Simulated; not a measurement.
# Be2ZnBr6: from a guess to a relaxed structure, part 3 of 4

Where does this trial cell of Be2ZnBr6 go when cell and atoms are let free?

DFT PBE, scalar-relativistic, plane waves, PAW. The steps go on from the part before.

### Step 4. Final relaxation

The end of the coarse run is made exact in the group found at a tolerance of 0.06 Å and reduced to its primitive cell.

input.yaml reads:

```yaml
crystal:
  lattice:
    - [0.0, 4.8997667566, 4.8997667566]
    - [4.8997667566, 0.0, 4.8997667566]
    - [4.8997667566, 4.8997667566, 0.0]
  atoms:
    - { symbol: Be, position: [0.75, 0.75, 0.75] }
    - { symbol: Be, position: [0.25, 0.25, 0.25] }
    - { symbol: Zn, position: [0.0, 0.0, 0.0] }
    - { symbol: Br, position: [0.7451053725, 0.2548946275, 0.7451053725] }
    - { symbol: Br, position: [0.2548946275, 0.2548946275, 0.7451053725] }
    - { symbol: Br, position: [0.7451053725, 0.7451053725, 0.2548946275] }
    - { symbol: Br, position: [0.2548946275, 0.7451053725, 0.2548946275] }
    - { symbol: Br, position: [0.2548946275, 0.7451053725, 0.7451053725] }
    - { symbol: Br, position: [0.7451053725, 0.2548946275, 0.2548946275] }
basis:
  ecutwfc: 420
kpoints:
  mp_grid: { grid: [8, 8, 8] }
hamiltonian:
  xc: pbe
scf:
  occupations: { method: gaussian, width: 0.1 }
output:
  forces: true
  stress: true
  eigenvalues: true
  write_density: true
  write_potential: true
  elf: true
  volumetric_format: npy
relax:
  adjacent_minimum: "off"
  f_tol: 0.01
  max_steps: 80
  cell: { stress_tol: 0.05 }
```

Run with:

```console
> dft run input.yaml --threads 1 --pin off --max-ram 2048MiB --backend cpu --events-out ev --progress --plain --runs-dir out
```

Log:

```text
Warning: RAYON_NUM_THREADS=1 ignored (pool sized by the plan → 1); use --threads N
Engine: dft, aarch64-unknown-linux-gnu
Pseudopotentials: kind: paw
Pseudopotential: Be, paw, valence charge 2, recommended cutoff 420 eV (normal), Be.paw
Pseudopotential: Zn, paw, valence charge 12, recommended cutoff 420 eV (normal), Zn.paw
Pseudopotential: Br, paw, valence charge 7, recommended cutoff 420 eV (normal), Br.paw
Functional definition: PBE
  parameter kappa = 0.804
  parameter beta = 0.06672455060314922
  exchange = pbe_x(kappa = kappa, mu = beta*pi^2/3)
  correlation = pbe_c(beta = beta)
Crystal: 9 atoms, lattice volume = 235.264 Å³
Basis set: ecut = 420 eV, 4645 PW (Γ), exchange–correlation on 96×96×96 points (8 copies of the dense FFT grid, shifted against one another)
Bands: 38, of which v1, the nominal top of the filled ones, is band 29 counted from 1 (28 counted from 0)
Symmetry: 48 space group operations
Space group: Fm-3m (ITA 225), of the structure as read, at distance tolerance 6.2e-5 Å
k-points: 29 of 512
Non-local potential: Be, projectors of the file, l = 0: 2, l = 1: 2, l = 2: 1
Non-local potential: Zn, projectors of the file, l = 0: 2, l = 1: 2, l = 2: 3, l = 3: 1
Non-local potential: Br, projectors of the file, l = 0: 2, l = 1: 2, l = 2: 2
PAW form: soft (Blöchl's): semilocal exchange-correlation on the pseudo side does not see the compensation charge
PAW one-centre angular grid: Be, 110 points (default); XC on 64 Gauss nodes
PAW one-centre angular grid: Zn, 590 points (default); XC on 64 Gauss nodes
PAW one-centre angular grid: Br, 110 points (default); XC on 64 Gauss nodes
Initial density: superposition of atomic densities (neutral atoms: chi_scale 0, normalization atom), corrected by the library's trained network
Initial wavefunctions: pseudopotential atomic-orbital guess
Functional: x = pbe(κ = 0.804, μ = 0.2195149727645171), c = pbe(β = 0.06672455060314922)
SCF iter   1: F=—  HF=-20199.651500 eV  |F-HF|=—  |Δ(HF+E_count)|=         —  Δρ=5.60e-3  dr2=2.29e-1  ethr=1.77e-3  ⟨swp⟩=10.8  Hψ=6114  notcnv=0  defer=6
preconditioner: auto → Kerker (q_TF=auto, 2.160 Å⁻¹)  [metal: Δε(μ)=0.008 eV  Ē_g=8.183 eV  σ=0.100 eV  W_gap=0.05  n_scr=50 (ndim 8)  ℏωp=18.4 eV  f_vac=0.000  D(μ)=11.23/eV (n_scr^D=112)]
SCF iter   2: F=—  HF=-20199.628737 eV  |F-HF|=—  |Δ(HF+E_count)|=   2.28e-2  Δρ=3.15e-3  dr2=7.93e-2  ethr=3.94e-4  ⟨swp⟩=1.0  Hψ=1334  notcnv=0  defer=15
SCF iter   3: F=—  HF=-20199.620716 eV  |F-HF|=—  |Δ(HF+E_count)|=   8.02e-3  Δρ=1.60e-3  dr2=9.01e-3  ethr=1.37e-4  ⟨swp⟩=2.0  Hψ=1628  notcnv=0  defer=15
SCF iter   4: F=—  HF=-20199.618452 eV  |F-HF|=—  |Δ(HF+E_count)|=   2.26e-3  Δρ=4.68e-4  dr2=9.81e-4  ethr=1.55e-5  ⟨swp⟩=2.0  Hψ=1269  notcnv=0  defer=15
SCF iter   5: F=—  HF=-20199.618440 eV  |F-HF|=—  |Δ(HF+E_count)|=   1.19e-5  Δρ=1.30e-4  dr2=1.04e-4  ethr=1.69e-6  ⟨swp⟩=2.4  Hψ=1932  notcnv=0  defer=25
SCF iter   6: F=—  HF=-20199.618436 eV  |F-HF|=—  |Δ(HF+E_count)|=   4.40e-6  Δρ=4.62e-5  dr2=1.37e-5  ethr=1.79e-7  ⟨swp⟩=1.9  Hψ=1180  notcnv=0  defer=25
SCF iter   7: F=—  HF=-20199.618267 eV  |F-HF|=—  |Δ(HF+E_count)|=   1.69e-4  Δρ=2.01e-5  dr2=8.46e-7  ethr=2.35e-8  ⟨swp⟩=2.1  Hψ=1387  notcnv=0  defer=25
SCF iter   8: F=-20199.618267 eV  HF=-20199.618267 eV  |F-HF|=1.13e-8  |Δ(HF+E_count)|=   2.02e-7  Δρ=4.36e-6  dr2=5.01e-8  ethr=1.72e-10  ⟨swp⟩=13.3  Hψ=9113  notcnv=0
SCF 1 converged in 8 iterations: F = -20199.618267 eV  dr2 = 5.01e-8
relax step   1: F+E_penalty+E_count = -20199.61826658 eV  Δ(F+E_penalty+E_count) = +0.000e0 eV  max|allowed force component| = 1.220e-2 eV/Å  Δτ_max = 0.0000 Å  P = +0.042 GPa  Ω = 235.264 Å³  (8 SCF iters, dr2 threshold 1.00e-7 eV, accepted)
Crystal: 9 atoms, lattice volume = 236.641 Å³
Initial density: handed on by an earlier stage of this run
Initial wavefunctions: those handed on with the density
iter 1 solved again at ethr=1.37e-6 eV; its pass at ethr=3.10e-3 eV (dr2=7.94e-4 eV) is discarded
SCF iter   1: F=—  HF=-20199.617871 eV  |F-HF|=—  |Δ(HF+E_count)|=         —  Δρ=4.61e-4  dr2=7.84e-4  ethr=1.37e-6  ⟨swp⟩=2.0  Hψ=5412  notcnv=0
preconditioner: auto → Kerker (q_TF=auto, 2.158 Å⁻¹)  [metal: Δε(μ)=0.015 eV  Ē_g=8.018 eV  σ=0.100 eV  W_gap=0.08  n_scr=50 (ndim 8)  ℏωp=18.4 eV  f_vac=0.000  D(μ)=12.26/eV (n_scr^D=112)]
SCF iter   2: F=—  HF=-20199.617745 eV  |F-HF|=—  |Δ(HF+E_count)|=   1.26e-4  Δρ=1.39e-4  dr2=1.87e-4  ethr=1.35e-6  ⟨swp⟩=2.0  Hψ=1256  notcnv=0
SCF iter   3: F=—  HF=-20199.617703 eV  |F-HF|=—  |Δ(HF+E_count)|=   4.14e-5  Δρ=1.05e-4  dr2=7.24e-5  ethr=3.23e-7  ⟨swp⟩=2.8  Hψ=1668  notcnv=0
SCF iter   4: F=—  HF=-20199.617611 eV  |F-HF|=—  |Δ(HF+E_count)|=   9.19e-5  Δρ=4.34e-5  dr2=8.27e-6  ethr=1.25e-7  ⟨swp⟩=2.1  Hψ=1754  notcnv=0
SCF iter   5: F=—  HF=-20199.617522 eV  |F-HF|=—  |Δ(HF+E_count)|=   8.96e-5  Δρ=1.25e-5  dr2=4.60e-7  ethr=1.43e-8  ⟨swp⟩=2.1  Hψ=1785  notcnv=0
SCF iter   6: F=—  HF=-20199.617522 eV  |F-HF|=—  |Δ(HF+E_count)|=   3.22e-7  Δρ=3.25e-6  dr2=4.90e-8  ethr=7.93e-10  ⟨swp⟩=2.0  Hψ=1779  notcnv=0
SCF iter   7: F=-20199.617522 eV  HF=-20199.617522 eV  |F-HF|=1.73e-9  |Δ(HF+E_count)|=   5.01e-8  Δρ=8.70e-7  dr2=3.17e-9  ethr=1.60e-11  ⟨swp⟩=9.2  Hψ=7450  notcnv=0
SCF 2 converged in 7 iterations: F = -20199.617522 eV  dr2 = 3.17e-9
relax step   2: F+E_penalty+E_count = -20199.61752211 eV  Δ(F+E_penalty+E_count) = +7.445e-4 eV  max|allowed force component| = 3.841e-2 eV/Å  Δτ_max = 0.0065 Å  P = -0.048 GPa  Ω = 236.641 Å³  energy of the carried Pulay correction = -1.978e-4 eV  (7 SCF iters, dr2 threshold 9.31e-9 eV, rejected (line search))
Crystal: 9 atoms, lattice volume = 235.700 Å³
iter 1 solved again at ethr=6.41e-7 eV; its pass at ethr=3.10e-3 eV (dr2=3.72e-4 eV) is discarded
SCF iter   1: F=—  HF=-20199.618578 eV  |F-HF|=—  |Δ(HF+E_count)|=         —  Δρ=3.16e-4  dr2=3.65e-4  ethr=6.41e-7  ⟨swp⟩=2.0  Hψ=5417  notcnv=0
preconditioner: auto → Kerker (q_TF=auto, 2.160 Å⁻¹)  [metal: Δε(μ)=0.018 eV  Ē_g=8.039 eV  σ=0.100 eV  W_gap=0.10  n_scr=50 (ndim 8)  ℏωp=18.4 eV  f_vac=0.000  D(μ)=12.18/eV (n_scr^D=112)]
SCF iter   2: F=—  HF=-20199.618523 eV  |F-HF|=—  |Δ(HF+E_count)|=   5.53e-5  Δρ=9.67e-5  dr2=8.78e-5  ethr=6.29e-7  ⟨swp⟩=2.0  Hψ=1256  notcnv=0
SCF iter   3: F=—  HF=-20199.618428 eV  |F-HF|=—  |Δ(HF+E_count)|=   9.48e-5  Δρ=7.25e-5  dr2=3.33e-5  ethr=1.51e-7  ⟨swp⟩=2.8  Hψ=1669  notcnv=0
SCF iter   4: F=—  HF=-20199.618418 eV  |F-HF|=—  |Δ(HF+E_count)|=   9.80e-6  Δρ=3.04e-5  dr2=3.92e-6  ethr=5.73e-8  ⟨swp⟩=2.0  Hψ=1734  notcnv=0
SCF iter   5: F=—  HF=-20199.618330 eV  |F-HF|=—  |Δ(HF+E_count)|=   8.81e-5  Δρ=9.44e-6  dr2=2.42e-7  ethr=6.76e-9  ⟨swp⟩=2.0  Hψ=1758  notcnv=0
SCF iter   6: F=—  HF=-20199.618330 eV  |F-HF|=—  |Δ(HF+E_count)|=   1.46e-7  Δρ=2.22e-6  dr2=2.03e-8  ethr=4.17e-10  ⟨swp⟩=2.0  Hψ=1774  notcnv=0
SCF iter   7: F=—  HF=-20199.618330 eV  |F-HF|=—  |Δ(HF+E_count)|=   1.66e-8  Δρ=6.52e-7  dr2=1.54e-9  ethr=3.50e-11  ⟨swp⟩=3.0  Hψ=1974  notcnv=0
SCF iter   8: F=—  HF=-20199.618330 eV  |F-HF|=—  |Δ(HF+E_count)|=   1.08e-9  Δρ=2.43e-7  dr2=2.92e-10  ethr=2.66e-12  ⟨swp⟩=2.0  Hψ=1801  notcnv=0
SCF iter   9: F=-20199.618330 eV  HF=-20199.618330 eV  |F-HF|=1.09e-11  |Δ(HF+E_count)|=  2.62e-10  Δρ=6.91e-8  dr2=1.25e-11  ethr=1.00e-12  ⟨swp⟩=7.0  Hψ=5916  notcnv=0
SCF 3 converged in 9 iterations: F = -20199.618330 eV  dr2 = 1.25e-11
relax step   3: F+E_penalty+E_count = -20199.61833040 eV  Δ(F+E_penalty+E_count) = -6.382e-5 eV  max|allowed force component| = 2.600e-3 eV/Å  Δτ_max = 0.0019 Å  P = +0.011 GPa  Ω = 235.700 Å³  energy of the carried Pulay correction = -6.269e-5 eV  (9 SCF iters, accepted)
Initial wavefunctions: pseudopotential atomic-orbital guess (no wavefunctions were taken with the density)
iter 1 solved again at ethr=2.41e-6 eV; its pass at ethr=3.10e-3 eV (dr2=1.40e-3 eV) is discarded
SCF iter   1: F=—  HF=-20199.618558 eV  |F-HF|=—  |Δ(HF+E_count)|=         —  Δρ=4.40e-6  dr2=5.82e-8  ethr=2.41e-6  ⟨swp⟩=3.0  Hψ=8623  notcnv=0
eigensolver tolerance schedule: the retry pair's looser diagonalisation over-reported the residual by 24040.87 of it (diagonalisation noise at an unbounded share of the residual, at the tolerance the schedule requests for it); recorded, not acted on — ethr = c·dr2/N_el stays at c = 1.0e-1
preconditioner: auto → Kerker (q_TF=auto, 2.160 Å⁻¹)  [metal: Δε(μ)=0.003 eV  Ē_g=8.037 eV  σ=0.100 eV  W_gap=0.01  n_scr=50 (ndim 8)  ℏωp=18.4 eV  f_vac=0.000  D(μ)=12.18/eV (n_scr^D=112)]
SCF iter   2: F=—  HF=-20199.618394 eV  |F-HF|=—  |Δ(HF+E_count)|=   1.63e-4  Δρ=1.96e-6  dr2=9.19e-9  ethr=1.00e-10  ⟨swp⟩=4.2  Hψ=3222  notcnv=0
SCF iter   3: F=—  HF=-20199.618394 eV  |F-HF|=—  |Δ(HF+E_count)|=  6.51e-10  Δρ=1.24e-6  dr2=3.29e-9  ethr=1.58e-11  ⟨swp⟩=1.1  Hψ=1105  notcnv=0
SCF iter   4: F=—  HF=-20199.618394 eV  |F-HF|=—  |Δ(HF+E_count)|=  1.38e-10  Δρ=5.47e-7  dr2=5.86e-10  ethr=5.67e-12  ⟨swp⟩=3.0  Hψ=1830  notcnv=0
iter 5 did not close the SCF: its close was put off for the readings that it lacked (scf_convergence_deferred on its scf_iter line)
SCF iter   5: F=-20199.618394 eV  HF=-20199.618394 eV  |F-HF|=4.37e-11  |Δ(HF+E_count)|=  2.11e-10  Δρ=1.29e-7  dr2=8.12e-11  ethr=1.01e-12  ⟨swp⟩=2.0  Hψ=1515  notcnv=0
SCF iter   6: F=-20199.618394 eV  HF=-20199.618394 eV  |F-HF|=3.27e-11  |Δ(HF+E_count)|=  1.46e-11  Δρ=1.04e-7  dr2=2.38e-11  ethr=1.00e-12  ⟨swp⟩=6.3  Hψ=5894  notcnv=0
SCF 4 converged in 6 iterations: F = -20199.618394 eV  dr2 = 2.38e-11
relax step   4: F+E_penalty+E_count = -20199.61839429 eV  Δ(F+E_penalty+E_count) = -6.389e-5 eV  max|allowed force component| = 2.586e-3 eV/Å  Δτ_max = 0.0000 Å  P = +0.011 GPa  Ω = 235.700 Å³  stress off target by 1.06e-2 GPa  SCF on the basis re-selected at this cell (its energy is not comparable with the rows above)  (6 SCF iters)
basis re-selected at this cell: Δ(F+E_penalty+E_count) = -6.389e-5 eV, ΔP = -0.000 GPa vs the last step (what re-selecting the basis moved, of the pressure what is left beyond the Pulay correction that the steps carried, after the strain that the cell walked since its last selection, with what the two solves' SCF thresholds leave and, on support functions, any second-order correction that the steps lacked; it is no measure of the basis error at this ecutwfc). This SCF's stress stands 1.06e-2 GPa from its target on what of the cell is left free (relax.cell.stress_tol is 5.00e-2 GPa) and its largest allowed force component is 2.59e-3 eV/Å (relax.f_tol is 1.00e-2 eV/Å): within both
SCF converged after 6 iterations
Free energy (F): -20199.618394 eV
Harris-Foulkes:  -20199.618394 eV  (|F-HF|=3.27e-11)
Internal energy: -20199.557489 eV  (E = F + TS)
E sigma→0 (E₀):  -20199.587942 eV
Entropy (-TS):   -0.060905 eV (-6.767 meV/atom)
Fermi energy:    3.186864 eV
--- Per-component energies (eV) ---
  E_band       = -111.286659
  E_kinetic    = 949.148291
  E_local      = -3982.402614  (includes V_loc(G=0)·N_el)
  E_nonlocal   = 1047.169014
  E_hartree    = 1522.210375
  E_xc         = -1749.483276
  E_vxc        = -697.031301  (∫ρ·V_xc dr)
  E_paw        = -15428.715302  (= ΣΔE_a)
  E_vpaw       = -472.590760  (= ΣTr[D̂ρ^β])
  E_aug_tail   = -0.000349  (compensation charges beyond the density's cutoff)
  E_ewald      = -2557.483629
  E_smearing   = -0.060905  (= −TS)
  E_closure    = 0.000000  (closes the sum)
  Σ components = -20199.618394   (vs F -20199.618394, Δ=0.00e0)
--- Forces (eV/Å), atoms counted from 1 ---
  atom   1  Be     0.00000000     0.00000000     0.00000000
  atom   2  Be    -0.00000000    -0.00000000    -0.00000000
  atom   3  Zn    -0.00000000     0.00000000    -0.00000000
  atom   4  Br     0.00000000    -0.00258641     0.00000000
  atom   5  Br     0.00000000     0.00000000     0.00258641
  atom   6  Br    -0.00000000     0.00000000    -0.00258641
  atom   7  Br    -0.00000000     0.00258641    -0.00000000
  atom   8  Br    -0.00258641    -0.00000000     0.00000000
  atom   9  Br     0.00258641    -0.00000000    -0.00000000
  max |Σ_I F_I| component: 7.37e-18 eV/Å
--- Stress (GPa, compression-positive) ---
        0.010586      -0.000000      -0.000000
       -0.000000       0.010586      -0.000000
       -0.000000       0.000000       0.010586
  P = ⅓ Tr σ = 0.0106 GPa (0.106 kbar)
--- Band table (eV; the first three rows and the last of 29) ---
  k-point 0: bands = ["-11.4965", "-10.5868", "-10.5868", "-10.5868", "-10.2306", "-10.2306", "-2.7937", "-2.7937", "-2.7127", "-2.7127", "-2.7127", "-2.4441", "-0.5454", "-0.5454", "-0.5454", "-0.1967", "-0.1967", "-0.1967", "1.9949", "2.0410", "2.0981", "2.0981", "2.0981", "2.6720", "2.6720", "2.6720", "3.2462", "3.2462", "3.2462", "3.2797", "3.2797", "6.4798", "7.3495", "7.3495", "7.3495", "7.4658", "7.4658", "7.4658"]
  k-point 1: bands = ["-11.4673", "-10.6277", "-10.5749", "-10.5749", "-10.2458", "-10.2458", "-2.8041", "-2.8041", "-2.7119", "-2.7097", "-2.7097", "-2.3596", "-0.6072", "-0.4481", "-0.4481", "-0.2185", "-0.1410", "-0.1410", "1.8433", "2.0168", "2.0168", "2.1347", "2.1955", "2.6380", "2.6380", "2.7193", "3.0933", "3.0933", "3.1932", "3.2510", "3.2510", "6.7105", "7.1101", "7.2486", "7.2851", "7.2851", "7.4091", "7.4091"]
  k-point 2: bands = ["-11.3827", "-10.7401", "-10.5404", "-10.5404", "-10.2882", "-10.2882", "-2.8277", "-2.8277", "-2.7109", "-2.7023", "-2.7023", "-2.1325", "-0.7517", "-0.2332", "-0.1864", "-0.1864", "0.0264", "0.0264", "1.3425", "1.7693", "1.7693", "2.2410", "2.4574", "2.4574", "2.6006", "2.8131", "2.8131", "3.0075", "3.0476", "3.2083", "3.2083", "6.5414", "6.7077", "7.1672", "7.1672", "7.2415", "7.2820", "7.2820"]
  k-point 28: bands = ["-11.0165", "-10.9321", "-10.6318", "-10.6318", "-10.3451", "-10.3266", "-2.9244", "-2.8392", "-2.7012", "-2.7012", "-2.6817", "-1.3270", "-0.3679", "-0.3679", "-0.0967", "0.2738", "0.2738", "1.0326", "1.0326", "1.1525", "1.3574", "1.4160", "1.6026", "2.1508", "2.1508", "2.5980", "2.6606", "2.6606", "2.9758", "3.8496", "3.8496", "6.1214", "6.1962", "6.2475", "6.2507", "6.7433", "6.7433", "8.6499"]
--- Relaxed structure (3 steps of the walk, 2 accepted, 1 SCFs on fresh bases) ---
  F+E_penalty+E_count = -20199.61839429 eV   max|allowed force component| = 2.586e-3 eV/Å   (the final SCF, on the basis selected at the relaxed cell)
  cell:  # Å, volume = 235.6996 Å³
    - [-5.732293537007539e-35, 4.902786276555001, 4.902786276555001]
    - [4.902786276555001, -9.553822561679231e-36, 4.902786276555001]
    - [4.902786276555001, 4.902786276555001, -7.32459729728741e-35]
  atoms:
    - { symbol: Be, position: [0.75, 0.75, 0.75] }
    - { symbol: Be, position: [0.25, 0.25, 0.25] }
    - { symbol: Zn, position: [1.2293126799523225e-20, 2.4586253599046505e-21, -7.375876079713927e-21] }
    - { symbol: Br, position: [0.7453019233761393, 0.2546980766238607, 0.7453019233761393] }
    - { symbol: Br, position: [0.25469807662386057, 0.25469807662386057, 0.7453019233761394] }
    - { symbol: Br, position: [0.7453019233761393, 0.7453019233761393, 0.2546980766238607] }
    - { symbol: Br, position: [0.25469807662386057, 0.7453019233761394, 0.25469807662386057] }
    - { symbol: Br, position: [0.2546980766238607, 0.7453019233761393, 0.7453019233761393] }
    - { symbol: Br, position: [0.7453019233761394, 0.25469807662386057, 0.25469807662386057] }
```

Wall time 80 s (1 thread of Arm Neoverse V1, shared host); peak memory 0.58 GiB.

Relaxation path:

| step | energy from step 1 (eV/cell) | largest force component (eV/Å) | pressure (GPa) | volume (Å³) |
| --- | --- | --- | --- | --- |
| 1 | 0.0000 | 0.0122 | 0.04 | 235.26 |
| 2 | 0.0007 | 0.0384 | -0.05 | 236.64 |
| 3 | -0.0001 | 0.0026 | 0.01 | 235.70 |
| 4 | -0.0001 | 0.0026 | 0.01 | 235.70 |

Step 1 is the start. Step 4 repeats the geometry before it on a plane-wave basis chosen anew for that cell, so its energy need not be comparable with the rows above. Step 2 was tried and not accepted.

Lengths and angles in the start's conventional setting:

|  | before | after | change |
| --- | --- | --- | --- |
| a (Å) | 9.800 | 9.806 | +0.1 % |
| b (Å) | 9.800 | 9.806 | +0.1 % |
| c (Å) | 9.800 | 9.806 | +0.1 % |
| volume (Å³/atom) | 26.14 | 26.19 | +0.2 % |
| shortest distance (Å) | 2.498 | 2.497 | 0.0 % |
| space group (0.01 Å) | Fm-3m | Fm-3m | same |

The run keeps the 48 symmetry operations of the start, so it could not have lowered the symmetry.

Axes a, b and c in the maps are those of this run's conventional cell (a, b, c = 9.806, 9.806, 9.806 Å).

Density in a lattice plane of the grid's cell (edges 9.81 and 9.81 Å, at 0.000 of the third edge), which holds Zn and Br.

Ten even steps from '0' (0.02 e/Å³) to '9' (46.03 e/Å³):
```
100000000000000000000000
000000000000000000000000
000000000000000000000000
000000000000000000000000
000000000000000000000000
000000000000000000000000
000000000000000000000000
000000000000000000000000
000000000000100000000000
000000000001910000000000
000000000000100000000000
000000000000000000000000
000000000000000000000000
000000000000000000000000
000000000000000000000000
000000000000000000000000
000000000000000000000000
000000000000000000000000
100000000000000000000000
910000000000000000000001
```
Columns run along the first of these edges and rows up along the second, over one cell in 24 and 20 even steps from the bottom left corner. Atoms in the plane (fractional): Zn at (0.00, 0.00), Zn at (0.50, 0.50), Br at (0.00, 0.25), Br at (0.50, 0.75), Br at (0.00, 0.75), Br at (0.50, 0.25), Br at (0.25, 0.50), Br at (0.75, 0.00), Br at (0.25, 1.00), Br at (0.75, 0.50).

ELF in the same plane.

Ten even steps from ' ' (0.00) to '@' (0.88):
```
  ....==@@%%==##@@##..      ..**@@##==%%@@==....
::......++@@@@@@##..  --++--  ..##@@@@@@**......
@@%%++....--++==....##@@@@@@##....==++--....++%%
++%%@@**..      ..##@@##::##@@##..      ..**@@%%
  ::@@%%--      --%%@@::  ::@@%%--      --%%@@::
::##@@##..      ..**@@%%++%%@@**..      ..##@@##
@@@@##....==++--....++%%@@%%++....--++==....##@@
++--  ..##@@@@@@++......::......**@@@@@@##..  --
    ..##@@##==%%@@==....  ....==@@%%==##@@**..  
    ::%%@@..  --@@++..      ..++@@--  ..@@%%::  
    ..**@@##==%%@@==....  ....==@@%%==##@@##..  
++--  ..##@@@@@@**......::......++@@@@@@##..  --
@@@@##....==++--....++%%@@%%++....--++==....##@@
::##@@##..      ..**@@%%++%%@@**..      ..##@@##
  ::@@%%--      --%%@@::  ::@@%%--      --%%@@::
++%%@@**..      ..##@@##::##@@##..      ..**@@%%
@@%%++....--++==....##@@@@@@##....==++--....++%%
::......**@@@@@@##..  --++--  ..##@@@@@@++......
  ....==@@%%==##@@**..      ..##@@##==%%@@==....
    ..++@@--  ..@@%%::      ::%%@@..  --@@++..  
```
Columns run along the first of these edges and rows up along the second, over one cell in 24 and 20 even steps from the bottom left corner. Atoms in the plane (fractional): Zn at (0.00, 0.00), Zn at (0.50, 0.50), Br at (0.00, 0.25), Br at (0.50, 0.75), Br at (0.00, 0.75), Br at (0.50, 0.25), Br at (0.25, 0.50), Br at (0.75, 0.00), Br at (0.25, 1.00), Br at (0.75, 0.50).

Both are smooth fields of the valence electrons: close to the nuclei they are not physical.

Maxima of ELF outside the ion cores: 0.89 in the shell around Br, 0.9 Å from Br; 0.71 in the shell around Be, 0.8 Å from Be.

(Part 3 of 4 ends here.)
